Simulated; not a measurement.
# SnH+ (singlet): correlated methods under varied settings at distance Sn1–H2 = 2.135 Å

What do other methods and options give for SnH+ (singlet) at this geometry, and how long do they take?

Computed with an electronic-structure code, Gaussian basis. Level: the settings change from run to run.

17 further runs of the same task are left out: 15 that didn't finish, 2 set aside as unsound or not needed.

### 1 What is computed

The geometry derives from a PBE0/def2-TZVP stationary point (not a proven minimum). One bond is set to the value named and the two fragments are kept rigid. No spin-orbit coupling is included. Elements past krypton take def2 core potentials.

2 atoms, charge 1, spin multiplicity 1.

Atoms are counted from 1 here; the program's logs count them from 0.

Bond lengths: Sn1–H2 2.135 Å.

### 2 MP2 on UHF/def2-SVPD

in.yaml reads:

```yaml
crystal:
  periodic: [false, false, false]
  atoms:
    - {symbol: Sn, position_ang: [0.000000, 0.000000, 0.000000]}
    - {symbol: H, position_ang: [0.000000, 0.000000, 2.135000]}
basis:
  gaussian: {orbitals: def2-SVPD}
total_charge: 1
magnetization: {spin_polarized: true, initial_magnetization: 0}
hamiltonian: {pseudopotentials: {relativity: scalar}}
correlation: {method: mp2, electrons: outside_noble_gas}
output: {forces: true}
```

Started as:

```sh
dft run in.yaml --threads 1 --pin off --events-out ev --progress --plain --max-ram 2393MiB
```

Log:

```text
Functional definition: HF
  name "HF"
  cite "Fock, Z. Phys. 61, 126 (1930) doi:10.1007/BF01340294"
  parent pbe
  exchange = exact_x
  correlation = 0
505 factors; integrals over basis functions are off by at most 4.3e-4 eV
mean field evaluation 1: about -5812.4979 eV, gradient 6.4e0 eV
mean field evaluation 2: about -5812.5023 eV, gradient 6.4e0 eV
mean field evaluation 4: about -5813.0854 eV, gradient 4.1e-1 eV
mean field evaluation 8: about -5813.0878 eV, gradient 1.3e-3 eV
mean field evaluation 16: about -5813.0768 eV, gradient 2.4e-1 eV
mean field evaluation 32: about -5813.0850 eV, gradient 1.4e-1 eV
mean field -5813.08783461 eV, -213.6270376693 hartree, gradient 3.8e-6 eV, S^2 0.000000; 6 other end points of the search recorded, 0 dependent functions left out
9 core orbitals not correlated: weight in the atoms' cores, before any rotation towards them, 1.000 or more for the frozen orbitals, at most 0.000 for the correlated occupied ones
reference -5813.08783461 eV, -213.6270376693 hartree; 2, 2 occupied and 29, 29 virtual orbitals, 505 factors
second order -1.42157858 eV of doubles, -0.00000000 eV of singles
the calculation of the forces begins
Total energy: -5814.50941318 eV, -213.6792797184 hartree
Relativity: scalar
Atom 0 at     0.000000     0.000000     0.000000 Å, force    -0.000000    -0.000000     2.455210 eV/Å
Atom 1 at     0.000000     0.000000     2.135000 Å, force     0.000000     0.000000    -2.455210 eV/Å
Dipole moment:     0.000000    -0.000000    -0.159103 e Å
```

It took 0.9 s on 1 thread of Arm Neoverse V1, shared host.

From the report: ⟨S²⟩ of the determinant 0.000 (pure singlet: 0.00).

### 3 CISDTQ/def2-SVP

in.yaml reads:

```yaml
crystal:
  periodic: [false, false, false]
  atoms:
    - {symbol: Sn, position_ang: [0.000000, 0.000000, 0.000000]}
    - {symbol: H, position_ang: [0.000000, 0.000000, 2.135000]}
basis:
  gaussian: {orbitals: def2-SVP}
total_charge: 1
correlation: {active_space: {ras: {orbitals: [2, 0, 20], electrons: 4, max_holes: 4, max_particles: 4}, fixed_orbitals: true}}
```

Same command.

Log:

```text
Functional definition: HF
  name "HF"
  cite "Fock, Z. Phys. 61, 126 (1930) doi:10.1007/BF01340294"
  parent pbe
  exchange = exact_x
  correlation = 0
393 factors; integrals over basis functions are off by at most 7.3e-4 eV
mean field evaluation 1: about -5812.4740 eV, gradient 9.0e0 eV
mean field evaluation 2: about -5812.4744 eV, gradient 9.0e0 eV
mean field evaluation 4: about -5813.0478 eV, gradient 5.6e-1 eV
mean field evaluation 8: about -5813.0491 eV, gradient 5.8e-4 eV
mean field -5813.04907316 eV, -213.6256132123 hartree, gradient 4.5e-6 eV, S^2 0.000000; 0 other end points of the search recorded, 0 dependent functions left out
reference -5813.04907316 eV, -213.6256132123 hartree; 11, 11 occupied and 20, 20 virtual orbitals, 393 factors
state -5815.06493377 eV, -213.6996947234 hartree
Total energy: -5815.06493377 eV, -213.6996947234 hartree
```

It took 0.78 s on 1 thread of Arm Neoverse V1, shared host.

From the report: 14,121 determinants.

### 4 CCSDT(Q)/def2-SVP

in.yaml reads:

```yaml
crystal:
  periodic: [false, false, false]
  atoms:
    - {symbol: Sn, position_ang: [0.000000, 0.000000, 0.000000]}
    - {symbol: H, position_ang: [0.000000, 0.000000, 2.135000]}
basis:
  gaussian: {orbitals: def2-SVP}
total_charge: 1
magnetization: {spin_polarized: true, initial_magnetization: 0}
hamiltonian: {xc: {name: B3LYP}, pseudopotentials: {relativity: none}}
correlation: {method: ccsdt_q, electrons: outside_noble_gas}
output: {forces: true}
```

Launched as before.

Log, shortened:

```text
Functional definition: B3LYP
  name "B3LYP"
  cite "Stephens, Devlin, Chabalowski & Frisch, J. Phys. Chem. 98, 11623 (1994) doi:10.1021/j100096a001"
  cite "Becke, Phys. Rev. A 38, 3098 (1988) doi:10.1103/PhysRevA.38.3098"
  cite "Lee, Yang & Parr, Phys. Rev. B 37, 785 (1988) doi:10.1103/PhysRevB.37.785"
  cite "Vosko, Wilk & Nusair, Can. J. Phys. 58, 1200 (1980) doi:10.1139/p80-159"
[...]
661 factors; integrals over basis functions are off by at most 1.3e-7 eV
[...]
mean field -5840.65363058 eV, -214.6400619865 hartree, gradient 1.4e-6 eV, S^2 0.000000; 2 other end points of the search recorded, 0 dependent functions left out
9 core orbitals not correlated: weight in the atoms' cores, before any rotation towards them, 1.000 or more for the frozen orbitals, at most 0.000 for the correlated occupied ones
reference -5812.80648778 eV, -213.6166983641 hartree; 2, 2 occupied and 20, 20 virtual orbitals, 661 factors
second order -1.46126579 eV of doubles, -0.11515346 eV of singles
cycle   1  -1.91989962 eV  change   -3.5e-1 eV  update   6.5e-2
[...]
cycle  12  -2.16805641 eV  change   -5.5e-8 eV  update   1.5e-7
perturbative correction -0.00099004 eV, -0.0000363834 hartree
[...]
Total energy: -5814.97553423 eV, -213.6964093510 hartree
Atom 0 at     0.000000     0.000000     0.000000 Å, force    -0.000000     0.000000     2.149127 eV/Å
Atom 1 at     0.000000     0.000000     2.135000 Å, force    -0.000000     0.000000    -2.149127 eV/Å
Dipole moment:     0.000000    -0.000000    -0.128127 e Å
```

Wall time 6.5 s (1 thread of Arm Neoverse V1, shared host).

From the report: ⟨S²⟩ of the determinant 0.000 (pure singlet: 0.00); correlation -2.1690 eV; T1 0.021; largest double amplitude 0.17. The orbitals are Kohn-Sham ones, so correlation energy and T1 don't compare with those on Hartree-Fock orbitals.

### 5 CCSD(T) on RHF/def2-TZVPP

in.yaml reads:

```yaml
crystal:
  periodic: [false, false, false]
  atoms:
    - {symbol: Sn, position_ang: [0.000000, 0.000000, 0.000000]}
    - {symbol: H, position_ang: [0.000000, 0.000000, 2.135000]}
basis:
  gaussian: {orbitals: def2-TZVPP}
total_charge: 1
magnetization: {spin_polarized: false}
correlation: {method: ccsd_t, electrons: all}
```

The command is unchanged.

Log, shortened:

```text
Functional definition: HF
  name "HF"
  cite "Fock, Z. Phys. 61, 126 (1930) doi:10.1007/BF01340294"
  parent pbe
[...]
553 factors; integrals over basis functions are off by at most 1.0e-3 eV
[...]
mean field -5813.20372284 eV, -213.6312964832 hartree, gradient 1.7e-6 eV, S^2 0.000000; 1 other end points of the search recorded, 0 dependent functions left out
reference -5813.20372284 eV, -213.6312964832 hartree; 11, 11 occupied and 53, 53 virtual orbitals, 553 factors
second order -9.31591863 eV of doubles, -0.00000000 eV of singles
cycle   1  -8.98577475 eV  change    3.3e-1 eV  update   7.9e-2
[...]
cycle   8  -9.34182333 eV  change   -1.2e-5 eV  update   2.3e-5
perturbative correction -0.25608189 eV, -0.0094108358 hartree
Total energy: -5822.80162805 eV, -213.9840129943 hartree
```

Wall time 1.9 s (1 thread of Arm Neoverse V1, shared host).

From the report: correlation -9.5979 eV; T1 0.013; largest double amplitude 0.14.

### 6 BCCD(T)/def2-TZVPP

in.yaml, as its differences from that of step 5:

```diff
@@ -9,2 +9,4 @@
 magnetization: {spin_polarized: false}
-correlation: {method: ccsd_t, electrons: all}
+hamiltonian: {xc: {name: B3LYP}, pseudopotentials: {relativity: none}}
+correlation: {method: bccd_t, electrons: valence, diis_vectors: 12}
+output: {forces: true}
```

The command is unchanged.

Log, shortened:

```text
Functional definition: B3LYP
  name "B3LYP"
  cite "Stephens, Devlin, Chabalowski & Frisch, J. Phys. Chem. 98, 11623 (1994) doi:10.1021/j100096a001"
  cite "Becke, Phys. Rev. A 38, 3098 (1988) doi:10.1103/PhysRevA.38.3098"
  cite "Lee, Yang & Parr, Phys. Rev. B 37, 785 (1988) doi:10.1103/PhysRevB.37.785"
  cite "Vosko, Wilk & Nusair, Can. J. Phys. 58, 1200 (1980) doi:10.1139/p80-159"
[...]
553 factors; integrals over basis functions are off by at most 1.0e-3 eV
[...]
mean field -5840.82647610 eV, -214.6464139424 hartree, gradient 1.1e-6 eV, S^2 0.000000; 0 other end points of the search recorded, 0 dependent functions left out
4 core orbitals not correlated: weight in the atoms' cores, before any rotation towards them, 1.000 or more for the frozen orbitals, at most 0.000 for the correlated occupied ones
reference -5812.89781788 eV, -213.6200546833 hartree; 7, 7 occupied and 53, 53 virtual orbitals, 553 factors
second order -7.93740049 eV of doubles, -0.22436258 eV of singles
cycle   1  -7.76153086 eV  change    4.0e-1 eV  update   6.5e-2
[...]
cycle  10  -8.00418698 eV  change    2.6e-6 eV  update   1.9e-6
perturbative correction -0.21477796 eV, -0.0078929445 hartree
[...]
Total energy: -5821.11678282 eV, -213.9220960738 hartree
Atom 0 at     0.000000     0.000000     0.000000 Å, force     0.000000    -0.000000     2.278957 eV/Å
Atom 1 at     0.000000     0.000000     2.135000 Å, force     0.000000     0.000000    -2.278957 eV/Å
Dipole moment:    -0.000000    -0.000000    -0.134789 e Å
```

Run time: 7 s. Hardware: 1 thread of Arm Neoverse V1, shared host.

From the report: correlation -8.2190 eV; largest double amplitude 0.14.

### 7 BCCD(T) on UHF/def2-TZVPP

in.yaml reads:

```yaml
crystal:
  periodic: [false, false, false]
  atoms:
    - {symbol: Sn, position_ang: [0.000000, 0.000000, 0.000000]}
    - {symbol: H, position_ang: [0.000000, 0.000000, 2.135000]}
basis:
  gaussian: {orbitals: def2-TZVPP}
total_charge: 1
magnetization: {spin_polarized: true, initial_magnetization: 0}
hamiltonian: {pseudopotentials: {relativity: none}}
correlation: {method: bccd_t, electrons: outside_noble_gas}
accuracy: high
scf: {omitted_lower_state_checks: [cluster_reference]}
output: {forces: true}
```

The command is unchanged.

Log, shortened:

```text
Functional definition: HF
  name "HF"
  cite "Fock, Z. Phys. 61, 126 (1930) doi:10.1007/BF01340294"
  parent pbe
[...]
1073 factors; integrals over basis functions are off by at most 3.0e-9 eV
[...]
mean field -5813.20372325 eV, -213.6312964985 hartree, gradient 2.4e-8 eV, S^2 0.000000; 4 other end points of the search recorded, 0 dependent functions left out
9 core orbitals not correlated: weight in the atoms' cores, before any rotation towards them, 1.000 or more for the frozen orbitals, at most 0.000 for the correlated occupied ones
reference -5813.20372325 eV, -213.6312964985 hartree; 2, 2 occupied and 53, 53 virtual orbitals, 1073 factors
second order -1.65160363 eV of doubles, -0.00000000 eV of singles
cycle   1  -1.99969862 eV  change   -3.5e-1 eV  update   6.3e-2
[...]
cycle  21  -2.21297432 eV  change   3.7e-11 eV  update  1.6e-10
perturbative correction -0.04364167 eV, -0.0016038018 hartree
[...]
Total energy: -5815.46033925 eV, -213.7142256067 hartree
Atom 0 at     0.000000     0.000000     0.000000 Å, force    -0.000000    -0.000000     2.230289 eV/Å
Atom 1 at     0.000000     0.000000     2.135000 Å, force     0.000000     0.000000    -2.230289 eV/Å
Dipole moment:     0.000000     0.000000    -0.129350 e Å
Checks for a lower state left out: cluster_reference
```

Wall time 16 s (1 thread of Arm Neoverse V1, shared host); peak memory 0.57 GiB.

From the report: ⟨S²⟩ of the determinant 0.000 (pure singlet: 0.00); correlation -2.2566 eV; largest double amplitude 0.15.

### 8 All runs side by side

```
                                 level         correlated  functions  energy (eV)    time
 MP2 on UHF/def2-SVPD (relativity set)  outside noble gas         40   -5814.5094   0.9 s
                       CISDTQ/def2-SVP  outside noble gas         31   -5815.0649  0.78 s
 CCSDT(Q)/def2-SVP (on B3LYP orbitals)  outside noble gas         31   -5814.9755   6.5 s
             CCSD(T) on RHF/def2-TZVPP                all         64   -5822.8016   1.9 s
BCCD(T)/def2-TZVPP (on B3LYP orbitals)            valence         64   -5821.1168     7 s
             BCCD(T) on UHF/def2-TZVPP  outside noble gas         64   -5815.4603    16 s
```

### 9 What came out

```
quantity                            value
    runs                                6
quickest          CISDTQ/def2-SVP, 0.78 s
 slowest  BCCD(T) on UHF/def2-TZVPP, 16 s
```

In words: Total energies in different bases, with other cores or another treatment of relativity can't be set against each other. BCCD(T) on UHF/def2-TZVPP took 21 times as long as CISDTQ/def2-SVP; the jobs differ in more than the method.
